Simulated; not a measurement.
# GeH2 (singlet): one geometry, many settings at distance Ge1–H3 = 1.594 Å

What do other methods and options give for GeH2 (singlet) at this geometry, and how long do they take?

The runs use an electronic-structure code, Gaussian basis; the settings change from run to run.

17 further runs of the same task are left out: 1 for a mislabelled method, 13 that didn't finish, 3 set aside as unsound or not needed.

## (1) The system

The geometry derives from a PBE0/def2-TZVP stationary point (not a proven minimum). One bond is set to the value named and the two fragments are kept rigid. No spin-orbit coupling is included. The filled d shell of Ge may be among the frozen orbitals whatever the setting's name suggests; the logs give the count.

3 atoms, charge 0, spin multiplicity 1.

Atoms are counted from 1 here; the program's logs count them from 0.

Bond lengths: Ge1–H2 1.594 Å, Ge1–H3 1.594 Å. Angles: H2–Ge1–H3 90.6°.

As a file:

```
atom   x (Å)    y (Å)    z (Å)
 Ge1  0.0000  -0.0303   0.0000
  H2  0.0000   1.0906  -1.1335
  H3  0.0000   1.0906   1.1335
```

## (2) MRCISD+Q(relaxed)(2,7)/cc-pVDZ

in.yaml reads:

```yaml
crystal:
  periodic: [false, false, false]
  atoms:
    - {symbol: Ge, position_ang: [0.000000, -0.030265, 0.000000]}
    - {symbol: H, position_ang: [0.000000, 1.090584, -1.133489]}
    - {symbol: H, position_ang: [0.000000, 1.090579, 1.133493]}
basis:
  gaussian: {orbitals: cc-pVDZ}
correlation: {method: fic_mrcisd_q_relaxed, electrons: outside_noble_gas, active_space: {window: {electrons: 2, orbitals: 7}}}
accuracy: high
```

On the command line:

```bash
> dft run in.yaml --threads 1 --pin off --events-out ev --progress --plain --max-ram 2393MiB
```

Output, cut to the lines that bear on the results:

```text
Functional definition: HF
  name "HF"
  cite "Fock, Z. Phys. 61, 126 (1930) doi:10.1007/BF01340294"
  parent pbe
[...]
732 factors; integrals over basis functions are off by at most 4.4e-9 eV
[...]
mean field -56502.90872999 eV, -2076.4435967802 hartree, gradient 1.2e-8 eV, S^2 0.000000; 0 other end points of the search recorded, 0 dependent functions left out; unrestricted orbitals would lower it
reference -56502.90872999 eV, -2076.4435967802 hartree; 17, 17 occupied and 20, 20 virtual orbitals, 732 factors
state -56503.72580958 eV, -2076.4736239011 hartree
contracted CI cycle   1: correlation 0.00000000 eV, 0.0000000000 hartree, residual 1.07e1 eV
contracted CI cycle   2: correlation -2.03417709 eV, -0.0747546293 hartree, residual 2.18e0 eV
contracted CI cycle   3: correlation -2.14256469 eV, -0.0787378001 hartree, residual 7.80e-1 eV
contracted CI cycle   4: correlation -2.15647810 eV, -0.0792491084 hartree, residual 3.40e-1 eV
contracted CI cycle   5: correlation -2.15954468 eV, -0.0793618033 hartree, residual 1.36e-1 eV
contracted CI cycle   6: correlation -2.15999243 eV, -0.0793782576 hartree, residual 4.17e-2 eV
contracted CI cycle   7: correlation -2.16003331 eV, -0.0793797600 hartree, residual 1.37e-2 eV
contracted CI cycle   8: correlation -2.16003792 eV, -0.0793799295 hartree, residual 5.30e-3 eV
contracted CI cycle   9: correlation -2.16003875 eV, -0.0793799598 hartree, residual 2.42e-3 eV
contracted CI cycle  10: correlation -2.16003892 eV, -0.0793799661 hartree, residual 1.14e-3 eV
contracted CI cycle  11: correlation -2.16003895 eV, -0.0793799673 hartree, residual 5.31e-4 eV
contracted CI cycle  12: correlation -2.16003896 eV, -0.0793799676 hartree, residual 2.65e-4 eV
contracted CI cycle  13: correlation -2.16003896 eV, -0.0793799676 hartree, residual 1.07e-4 eV
contracted CI cycle  14: correlation -2.16003896 eV, -0.0793799676 hartree, residual 3.96e-5 eV
contracted CI cycle  15: correlation -2.16003896 eV, -0.0793799676 hartree, residual 1.35e-5 eV
contracted CI cycle  16: correlation -2.16003896 eV, -0.0793799676 hartree, residual 4.58e-6 eV
contracted CI cycle  17: correlation -2.16003896 eV, -0.0793799676 hartree, residual 1.47e-6 eV
state -56503.72580958 eV, -2076.4736239011 hartree; corrected -56505.99930832 eV, -2076.5571734387 hartree
Total energy: -56505.99930832 eV, -2076.5571734387 hartree
```

Wall time 12 s (1 thread of Intel Xeon Platinum 8488C, shared host).

From the report: 19 determinants; active occupations 1.92, 0.06, 0.02, 0.01, 0.00, 0.00, 0.00.

## (3) CCSDT(Q)/B on RHF/STO-3G

in.yaml reads:

```yaml
crystal:
  periodic: [false, false, false]
  atoms:
    - {symbol: Ge, position_ang: [0.000000, -0.030265, 0.000000]}
    - {symbol: H, position_ang: [0.000000, 1.090584, -1.133489]}
    - {symbol: H, position_ang: [0.000000, 1.090579, 1.133493]}
basis:
  gaussian: {orbitals: STO-3G}
magnetization: {spin_polarized: false}
correlation: {method: ccsdt_q_b, electrons: all}
output: {forces: true}
```

Launched as before.

Output, cut to the lines that bear on the results:

```text
Functional definition: HF
  name "HF"
  cite "Fock, Z. Phys. 61, 126 (1930) doi:10.1007/BF01340294"
  parent pbe
[...]
227 factors; integrals over basis functions are off by at most 3.6e-8 eV
[...]
mean field -55860.10630465 eV, -2052.8210433559 hartree, gradient 3.5e-6 eV, S^2 0.000000; 1 other end points of the search recorded, 0 dependent functions left out; unrestricted orbitals would lower it
reference -55860.10630465 eV, -2052.8210433559 hartree; 17, 17 occupied and 3, 3 virtual orbitals, 227 factors
second order -0.93196914 eV of doubles, -0.00000000 eV of singles
cycle   1  -1.23749896 eV  change   -3.1e-1 eV  update   5.8e-2
[...]
cycle  12  -1.45955220 eV  change    2.1e-6 eV  update   3.3e-6
perturbative correction -0.00120408 eV, -0.0000442491 hartree
[...]
Total energy: -55861.56706093 eV, -2052.8747251591 hartree
Atom 0 at     0.000000    -0.030265     0.000000 Å, force     0.000000     2.011771     0.000004 eV/Å
Atom 1 at     0.000000     1.090584    -1.133489 Å, force    -0.000000    -1.005888     1.035706 eV/Å
Atom 2 at     0.000000     1.090579     1.133493 Å, force     0.000000    -1.005883    -1.035710 eV/Å
Dipole moment:    -0.000000     0.044866     0.000000 e Å
```

It took 13 s on 1 thread of Intel Xeon Platinum 8488C, shared host.

From the report: correlation -1.4608 eV; T1 0.004; largest double amplitude 0.12.

## (4) CCSDT(Q) on RHF/aug-cc-pVDZ

in.yaml, as its differences from that of step 3:

```diff
@@ -7,5 +7,6 @@
 basis:
-  gaussian: {orbitals: STO-3G}
+  gaussian: {orbitals: aug-cc-pVDZ}
 magnetization: {spin_polarized: false}
-correlation: {method: ccsdt_q_b, electrons: all}
+hamiltonian: {pseudopotentials: {relativity: none}}
+correlation: {method: ccsdt_q, electrons: outside_noble_gas, diis_vectors: 4}
 output: {forces: true}
```

Same command.

Output, cut to the lines that bear on the results:

```text
Functional definition: HF
  name "HF"
  cite "Fock, Z. Phys. 61, 126 (1930) doi:10.1007/BF01340294"
  parent pbe
[...]
951 factors; integrals over basis functions are off by at most 2.3e-7 eV
[...]
mean field -56502.93562608 eV, -2076.4445851933 hartree, gradient 2.9e-7 eV, S^2 0.000000; 0 other end points of the search recorded, 0 dependent functions left out; unrestricted orbitals would lower it
14 core orbitals not correlated: weight in the atoms' cores, before any rotation towards them, 0.999 or more for the frozen orbitals, at most 0.000 for the correlated occupied ones
reference -56502.93562608 eV, -2076.4445851933 hartree; 3, 3 occupied and 37, 37 virtual orbitals, 951 factors
second order -2.39523430 eV of doubles, -0.00000000 eV of singles
cycle   1  -2.90045008 eV  change   -5.1e-1 eV  update   6.6e-2
[...]
cycle  17  -3.21027166 eV  change   -8.8e-8 eV  update   3.0e-7
perturbative correction -0.00265252 eV, -0.0000974785 hartree
[...]
Total energy: -56506.14855027 eV, -2076.5626579791 hartree
Atom 0 at     0.000000    -0.030265     0.000000 Å, force     0.000000    -0.164353    -0.000000 eV/Å
Atom 1 at     0.000000     1.090584    -1.133489 Å, force    -0.000000     0.082177    -0.139123 eV/Å
Atom 2 at     0.000000     1.090579     1.133493 Å, force     0.000000     0.082176     0.139123 eV/Å
Dipole moment:     0.000000    -0.041150    -0.000000 e Å
```

Wall time 24 s (1 thread of Intel Xeon Platinum 8488C, shared host); peak memory 0.45 GiB.

From the report: correlation -3.2129 eV; T1 0.013; largest double amplitude 0.08.

## (5) CISD/cc-pVDZ

in.yaml reads:

```yaml
crystal:
  periodic: [false, false, false]
  atoms:
    - {symbol: Ge, position_ang: [0.000000, -0.030265, 0.000000]}
    - {symbol: H, position_ang: [0.000000, 1.090584, -1.133489]}
    - {symbol: H, position_ang: [0.000000, 1.090579, 1.133493]}
basis:
  gaussian: {orbitals: cc-pVDZ}
correlation: {active_space: {ras: {orbitals: [17, 0, 20], electrons: 34, max_holes: 2, max_particles: 2}, fixed_orbitals: true}}
accuracy: high
scf: {lower_state_search: off}
output: {forces: true}
```

The command is unchanged.

Output, cut to the lines that bear on the results:

```text
Functional definition: HF
  name "HF"
  cite "Fock, Z. Phys. 61, 126 (1930) doi:10.1007/BF01340294"
  parent pbe
[...]
732 factors; integrals over basis functions are off by at most 4.4e-9 eV
[...]
mean field -56502.90872999 eV, -2076.4435967802 hartree, gradient 1.2e-8 eV, S^2 0.000000; 0 other end points of the search recorded, 0 dependent functions left out
reference -56502.90872999 eV, -2076.4435967802 hartree; 17, 17 occupied and 20, 20 virtual orbitals, 732 factors
state -56506.41879135 eV, -2076.5725891557 hartree
[...]
Total energy: -56506.41879135 eV, -2076.5725891557 hartree
Atom 0 at     0.000000    -0.030265     0.000000 Å, force     0.000000     0.160888     0.000000 eV/Å
Atom 1 at     0.000000     1.090584    -1.133489 Å, force    -0.000000    -0.080444     0.003196 eV/Å
Atom 2 at     0.000000     1.090579     1.133493 Å, force    -0.000000    -0.080444    -0.003196 eV/Å
Dipole moment:     0.000000    -0.022869    -0.000000 e Å
Checks for a lower state left out: starts, cluster_reference, orbital_swaps, neighbouring_geometries, increment
```

Wall time 31 s (1 thread of Intel Xeon Platinum 8488C, shared host).

From the report: 43,889 determinants.

## (6) All runs side by side

Where basis and cores are those of an earlier FCI/cc-pVDZ run (-56505.9750 eV), and the state is the same kind, the miss against it is given.

```
                         level         correlated  functions  energy (eV)  from FCI (meV)  time
MRCISD+Q(relaxed)(2,7)/cc-pVDZ  outside noble gas         37  -56505.9993           -24.3  12 s
      CCSDT(Q)/B on RHF/STO-3G                all         20  -55861.5671                  13 s
   CCSDT(Q) on RHF/aug-cc-pVDZ  outside noble gas         54  -56506.1486                  24 s
                  CISD/cc-pVDZ                all         37  -56506.4188                  31 s
```

## (7) Outcome

| quantity | value |
| --- | --- |
| runs | 4 |
| quickest | MRCISD+Q(relaxed)(2,7)/cc-pVDZ, 12 s |
| slowest | CISD/cc-pVDZ, 31 s |

What this shows: Total energies in different bases, with other cores or another treatment of relativity can't be set against each other. CISD/cc-pVDZ took 3 times as long as MRCISD+Q(relaxed)(2,7)/cc-pVDZ; the jobs differ in more than the method.
